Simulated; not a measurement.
# The antimony atom (quartet): density functionals in def2-TZVPP

Aim: run the antimony atom (quartet) with a set of functionals in one basis and compare levels, spin and time.

The runs use an electronic-structure code, Gaussian basis; def2-TZVPP, all electrons in the functionals, frozen cores in the correlation of double hybrids and RPA.

To be run: SPW92, PBE, BLYP, revPBE, r2SCAN, B97M-V, PBE0, B3LYP, r2SCANh, r2SCAN0, BHLYP, CAM-B3LYP, wB97X-V, wB97M-V, HSE06, B2PLYP, PBE-QIDH, RPA-PBE.

## Step 1: The atom

A free atom, in its lowest state of this spin that the program finds. No spin-orbit coupling is included. Elements past krypton take def2 core potentials.

1 atom, charge 0, spin multiplicity 4.

No dispersion term is added; B97M-V, wB97X-V, wB97M-V hold VV10 nonlocal correlation. B3LYP takes the VWN-RPA correlation. HSE06 is the plane-wave form.

## Step 2: SPW92 (unrestricted)

Input file in.yaml:

```yaml
crystal:
  periodic: [false, false, false]
  atoms:
    - {symbol: Sb, position_ang: [0.000000, 0.000000, 0.000000]}
basis:
  gaussian: {orbitals: def2-TZVPP}
magnetization: {spin_polarized: true, initial_magnetization: 3}
hamiltonian: {xc: {name: SPW92}}
```

Command:

```console
$ dft run in.yaml --threads 1 --pin off --events-out ev --progress --plain --max-ram 2393MiB
```

What it wrote:

```text
Functional definition: SPW92
  name "SPW92"
  cite "Dirac, Proc. Camb. Phil. Soc. 26, 376 (1930) doi:10.1017/S0305004100016108"
  cite "Slater, Phys. Rev. 81, 385 (1951) doi:10.1103/PhysRev.81.385"
  cite "Perdew & Wang, Phys. Rev. B 45, 13244 (1992) doi:10.1103/PhysRevB.45.13244"
  exchange = slater_x
  correlation = pw_c
374 factors; their error is unknown
mean field evaluation 1: about -6526.0225 eV, gradient 3.5e0 eV
mean field evaluation 2: about -6526.0897 eV, gradient 1.0e0 eV
mean field evaluation 4: about -6526.0993 eV, gradient 1.6e-2 eV
mean field evaluation 8: about -6526.0962 eV, gradient 2.1e-5 eV
mean field -6526.09615885 eV, -239.8296102909 hartree, gradient 2.1e-5 eV, S^2 3.750487; 0 other end points of the search recorded, 0 dependent functions left out
reference -6526.09617955 eV, -239.8296110514 hartree; 13, 10 occupied and 37, 40 virtual orbitals, 374 factors
Total energy: -6526.09617955 eV, -239.8296110514 hartree
```

Run time: 0.18 s. Hardware: 1 thread of Intel Xeon 6975P-C, shared host.

From the report: ⟨S²⟩ of the determinant 3.750 (pure quartet: 3.75).

## Step 3: PBE (unrestricted)

in.yaml, as its differences from that of step 2:

```diff
@@ -7,2 +7,3 @@
 magnetization: {spin_polarized: true, initial_magnetization: 3}
-hamiltonian: {xc: {name: SPW92}}
+hamiltonian: {xc: {name: PBE}}
+output: {orbitals: {seedname: orbitals}}
```

The command is unchanged.

What it wrote:

```text
Functional definition: PBE
  name "PBE"
  cite "Perdew, Burke & Ernzerhof, Phys. Rev. Lett. 77, 3865 (1996) doi:10.1103/PhysRevLett.77.3865"
  parent pbe
  parameter kappa = 0.804
  parameter beta = 0.06672455060314922
  exchange = pbe_x(kappa = kappa, mu = beta*pi^2/3)
  correlation = pbe_c(beta = beta)
374 factors; their error is unknown
mean field evaluation 1: about -6536.3120 eV, gradient 2.5e0 eV
mean field evaluation 2: about -6536.3608 eV, gradient 1.9e0 eV
mean field evaluation 4: about -6536.3802 eV, gradient 1.3e-2 eV
mean field evaluation 8: about -6536.3770 eV, gradient 2.5e-5 eV
mean field -6536.37700015 eV, -240.2074242400 hartree, gradient 2.5e-5 eV, S^2 3.750741; 0 other end points of the search recorded, 0 dependent functions left out
reference -6536.37702716 eV, -240.2074252325 hartree; 13, 10 occupied and 37, 40 virtual orbitals, 374 factors
Total energy: -6536.37702716 eV, -240.2074252325 hartree
```

Wall time 0.3 s (1 thread of Intel Xeon 6975P-C, shared host).

From the report: ⟨S²⟩ of the determinant 3.751 (pure quartet: 3.75).

## Step 4: BLYP (unrestricted)

in.yaml, as its differences from that of step 3:

```diff
@@ -7,3 +7,2 @@
 magnetization: {spin_polarized: true, initial_magnetization: 3}
-hamiltonian: {xc: {name: PBE}}
-output: {orbitals: {seedname: orbitals}}
+hamiltonian: {xc: {name: BLYP}}
```

Launched as before.

What it wrote:

```text
Functional definition: BLYP
  name "BLYP"
  cite "Becke, Phys. Rev. A 38, 3098 (1988) doi:10.1103/PhysRevA.38.3098"
  cite "Lee, Yang & Parr, Phys. Rev. B 37, 785 (1988) doi:10.1103/PhysRevB.37.785"
  parameter beta = 0.0042
  parameter a = 0.04918
  parameter b = 0.132
  parameter c = 0.2533
  parameter d = 0.349
  exchange = b88_x(beta = beta)
  correlation = lyp_c(a = a, b = b, c = c, d = d)
374 factors; their error is unknown
mean field evaluation 1: about -6535.1003 eV, gradient 2.8e0 eV
mean field evaluation 2: about -6535.1566 eV, gradient 2.2e0 eV
mean field evaluation 4: about -6535.1838 eV, gradient 1.2e-2 eV
mean field evaluation 8: about -6535.1805 eV, gradient 2.0e-5 eV
mean field -6535.18048753 eV, -240.1634532122 hartree, gradient 2.0e-5 eV, S^2 3.750382; 0 other end points of the search recorded, 0 dependent functions left out
reference -6535.18068293 eV, -240.1634603933 hartree; 13, 10 occupied and 37, 40 virtual orbitals, 374 factors
Total energy: -6535.18068293 eV, -240.1634603933 hartree
```

It took 0.3 s on 1 thread of Intel Xeon 6975P-C, shared host.

From the report: ⟨S²⟩ of the determinant 3.750 (pure quartet: 3.75).

## Step 5: revPBE (unrestricted)

in.yaml, as its differences from that of step 4:

```diff
@@ -7,2 +7,2 @@
 magnetization: {spin_polarized: true, initial_magnetization: 3}
-hamiltonian: {xc: {name: BLYP}}
+hamiltonian: {xc: {name: revPBE}}
```

Same command.

What it wrote:

```text
Functional definition: revPBE
  name "revPBE"
  cite "Zhang & Yang, Phys. Rev. Lett. 80, 890 (1998) doi:10.1103/PhysRevLett.80.890"
  cite "Perdew, Burke & Ernzerhof, Phys. Rev. Lett. 77, 3865 (1996) doi:10.1103/PhysRevLett.77.3865"
  parameter kappa = 1.245
  parameter beta = 0.06672455060314922
  exchange = pbe_x(kappa = kappa, mu = beta*pi^2/3)
  correlation = pbe_c(beta = beta)
374 factors; their error is unknown
mean field evaluation 1: about -6537.8510 eV, gradient 2.5e0 eV
mean field evaluation 2: about -6537.8972 eV, gradient 2.2e0 eV
mean field evaluation 4: about -6537.9192 eV, gradient 1.8e-2 eV
mean field evaluation 8: about -6537.9160 eV, gradient 3.9e-5 eV
mean field -6537.91595900 eV, -240.2639799346 hartree, gradient 3.9e-5 eV, S^2 3.750845; 0 other end points of the search recorded, 0 dependent functions left out
reference -6537.91599254 eV, -240.2639811671 hartree; 13, 10 occupied and 37, 40 virtual orbitals, 374 factors
Total energy: -6537.91599254 eV, -240.2639811671 hartree
```

Run time: 0.3 s. Hardware: 1 thread of Intel Xeon 6975P-C, shared host.

From the report: ⟨S²⟩ of the determinant 3.751 (pure quartet: 3.75).

## Step 6: r2SCAN (unrestricted)

in.yaml, as its differences from that of step 5:

```diff
@@ -7,2 +7,2 @@
 magnetization: {spin_polarized: true, initial_magnetization: 3}
-hamiltonian: {xc: {name: revPBE}}
+hamiltonian: {xc: {name: r2SCAN}}
```

The command is unchanged.

What it wrote:

```text
Functional definition: r2SCAN
  name "r2SCAN"
  cite "Furness, Kaplan, Ning, Perdew & Sun, J. Phys. Chem. Lett. 11, 8208 (2020) doi:10.1021/acs.jpclett.0c02405"
  cite "Furness, Kaplan, Ning, Perdew & Sun, J. Phys. Chem. Lett. 11, 9248 (2020) doi:10.1021/acs.jpclett.0c03077"
  parent r2scan
  parameter k0 = 0.174
  parameter k1 = 0.065
  parameter a1 = 4.9479
  exchange = r2scan_x(k0 = k0, k1 = k1, a1 = a1)
  correlation = r2scan_c
374 factors; their error is unknown
mean field evaluation 1: about -6539.1057 eV, gradient 3.0e0 eV
mean field evaluation 2: about -6539.1561 eV, gradient 2.4e0 eV
mean field evaluation 4: about -6539.1744 eV, gradient 5.6e-2 eV
mean field evaluation 8: about -6539.1725 eV, gradient 2.2e-4 eV
mean field -6539.17253613 eV, -240.3101582923 hartree, gradient 1.9e-5 eV, S^2 3.751673; 0 other end points of the search recorded, 0 dependent functions left out
reference -6539.17254736 eV, -240.3101587051 hartree; 13, 10 occupied and 37, 40 virtual orbitals, 374 factors
Total energy: -6539.17254736 eV, -240.3101587051 hartree
```

It took 0.66 s on 1 thread of Intel Xeon 6975P-C, shared host.

From the report: ⟨S²⟩ of the determinant 3.752 (pure quartet: 3.75).

## Step 7: B97M-V (unrestricted)

in.yaml, as its differences from that of step 6:

```diff
@@ -7,2 +7,2 @@
 magnetization: {spin_polarized: true, initial_magnetization: 3}
-hamiltonian: {xc: {name: r2SCAN}}
+hamiltonian: {xc: {name: B97M-V}}
```

The command is unchanged.

What it wrote (excerpt; [...] marks lines left out):

```text
Functional definition: B97M-V
  name "B97M-V"
  cite "Mardirossian & Head-Gordon, J. Chem. Phys. 142, 074111 (2015) doi:10.1063/1.4907719"
  cite "Becke, J. Chem. Phys. 107, 8554 (1997) doi:10.1063/1.475007"
  cite "Vydrov & Van Voorhis, J. Chem. Phys. 133, 244103 (2010) doi:10.1063/1.3521275"
  # Of w^i u^j: cxij and so on, Table III.
[...]
  gx(w, u) = cx00 + cx01*u + cx02*u^2 + (cx10 + cx11*u)*w
  gss(w, u) = css00 + css02*u^2 + css10*w + (css32*w^3 + css42*w^4)*u^2
  gos(w, u) = cos00 + cos01*u + cos03*u^3 + cos10*w + cos32*w^3*u^2
[...]
      + integral(e_c_pw_mod_opposite_spin*gos(b97_w_opposite, b97_u_opposite)) + vv10(b, c)
374 factors; their error is unknown
[...]
mean field -6536.28764548 eV, -240.2041405164 hartree, gradient 2.5e-6 eV, S^2 3.750992; 0 other end points of the search recorded, 0 dependent functions left out
reference -6536.28768552 eV, -240.2041419879 hartree; 13, 10 occupied and 37, 40 virtual orbitals, 374 factors
Total energy: -6536.28768552 eV, -240.2041419879 hartree
```

It took 1.1 s on 1 thread of Intel Xeon 6975P-C, shared host.

From the report: ⟨S²⟩ of the determinant 3.751 (pure quartet: 3.75).

## Step 8: PBE0 (unrestricted)

in.yaml, as its differences from that of step 7:

```diff
@@ -7,2 +7,3 @@
 magnetization: {spin_polarized: true, initial_magnetization: 3}
-hamiltonian: {xc: {name: B97M-V}}
+hamiltonian: {xc: {name: PBE0}}
+output: {orbitals: {seedname: orbitals}}
```

Same command.

What it wrote:

```text
Functional definition: PBE0
  name "PBE0"
  cite "Adamo & Barone, J. Chem. Phys. 110, 6158 (1999) doi:10.1063/1.478522"
  cite "Perdew, Burke & Ernzerhof, Phys. Rev. Lett. 77, 3865 (1996) doi:10.1103/PhysRevLett.77.3865"
  parent pbe
  parameter a = 0.25
  parameter kappa = 0.804
  parameter beta = 0.06672455060314922
  exchange = (1 - a)*pbe_x(kappa = kappa, mu = beta*pi^2/3) + a*exact_x
  correlation = pbe_c(beta = beta)
404 factors; their error is unknown
mean field evaluation 1: about -6536.5623 eV, gradient 2.1e0 eV
mean field evaluation 2: about -6536.5920 eV, gradient 1.4e0 eV
mean field evaluation 4: about -6536.5979 eV, gradient 2.8e-2 eV
mean field evaluation 8: about -6536.7961 eV, gradient 7.7e-4 eV
mean field -6536.79614785 eV, -240.2228276338 hartree, gradient 6.1e-5 eV, S^2 3.751018; 0 other end points of the search recorded, 0 dependent functions left out
reference -6536.79616814 eV, -240.2228283795 hartree; 13, 10 occupied and 37, 40 virtual orbitals, 404 factors
Total energy: -6536.79616814 eV, -240.2228283795 hartree
```

Run time: 0.36 s. Hardware: 1 thread of Intel Xeon 6975P-C, shared host.

From the report: ⟨S²⟩ of the determinant 3.751 (pure quartet: 3.75).

## Step 9: B3LYP (unrestricted)

in.yaml, as its differences from that of step 8:

```diff
@@ -7,3 +7,2 @@
 magnetization: {spin_polarized: true, initial_magnetization: 3}
-hamiltonian: {xc: {name: PBE0}}
-output: {orbitals: {seedname: orbitals}}
+hamiltonian: {xc: {name: B3LYP}}
```

Same command.

What it wrote:

```text
Functional definition: B3LYP
  name "B3LYP"
  cite "Stephens, Devlin, Chabalowski & Frisch, J. Phys. Chem. 98, 11623 (1994) doi:10.1021/j100096a001"
  cite "Becke, Phys. Rev. A 38, 3098 (1988) doi:10.1103/PhysRevA.38.3098"
  cite "Lee, Yang & Parr, Phys. Rev. B 37, 785 (1988) doi:10.1103/PhysRevB.37.785"
  cite "Vosko, Wilk & Nusair, Can. J. Phys. 58, 1200 (1980) doi:10.1139/p80-159"
  parameter a0 = 0.2
  parameter ax = 0.72
  parameter ac = 0.81
  exchange = (1 - a0 - ax)*slater_x + ax*b88_x + a0*exact_x
  correlation = (1 - ac)*vwn_rpa_c + ac*lyp_c
399 factors; their error is unknown
mean field evaluation 1: about -6538.5228 eV, gradient 2.3e0 eV
mean field evaluation 2: about -6538.5587 eV, gradient 1.6e0 eV
mean field evaluation 4: about -6538.5678 eV, gradient 2.2e-2 eV
mean field evaluation 8: about -6538.7269 eV, gradient 8.8e-4 eV
mean field -6538.72686133 eV, -240.2937800456 hartree, gradient 4.5e-5 eV, S^2 3.750538; 0 other end points of the search recorded, 0 dependent functions left out
reference -6538.72700445 eV, -240.2937853054 hartree; 13, 10 occupied and 37, 40 virtual orbitals, 399 factors
Total energy: -6538.72700445 eV, -240.2937853054 hartree
```

Run time: 0.36 s. Hardware: 1 thread of Intel Xeon 6975P-C, shared host.

From the report: ⟨S²⟩ of the determinant 3.751 (pure quartet: 3.75).

## Step 10: r2SCANh (unrestricted)

in.yaml, as its differences from that of step 9:

```diff
@@ -7,2 +7,2 @@
 magnetization: {spin_polarized: true, initial_magnetization: 3}
-hamiltonian: {xc: {name: B3LYP}}
+hamiltonian: {xc: {name: r2SCANh}}
```

Same command.

What it wrote (excerpt; [...] marks lines left out):

```text
Functional definition: r2SCANh
  name "r2SCANh"
  cite "Bursch, Neugebauer, Ehlert & Grimme, J. Chem. Phys. 156, 134105 (2022) doi:10.1063/5.0086040"
  cite "Furness, Kaplan, Ning, Perdew & Sun, J. Phys. Chem. Lett. 11, 8208 (2020) doi:10.1021/acs.jpclett.0c02405"
  cite "Furness, Kaplan, Ning, Perdew & Sun, J. Phys. Chem. Lett. 11, 9248 (2020) doi:10.1021/acs.jpclett.0c03077"
  parent r2scan
[...]
377 factors; their error is unknown
[...]
mean field -6538.88387737 eV, -240.2995502787 hartree, gradient 4.1e-5 eV, S^2 3.751638; 0 other end points of the search recorded, 0 dependent functions left out
reference -6538.88388766 eV, -240.2995506568 hartree; 13, 10 occupied and 37, 40 virtual orbitals, 377 factors
Total energy: -6538.88388766 eV, -240.2995506568 hartree
```

Run time: 0.72 s. Hardware: 1 thread of Intel Xeon 6975P-C, shared host.

From the report: ⟨S²⟩ of the determinant 3.752 (pure quartet: 3.75).

(Continued in part 2 of 2.)
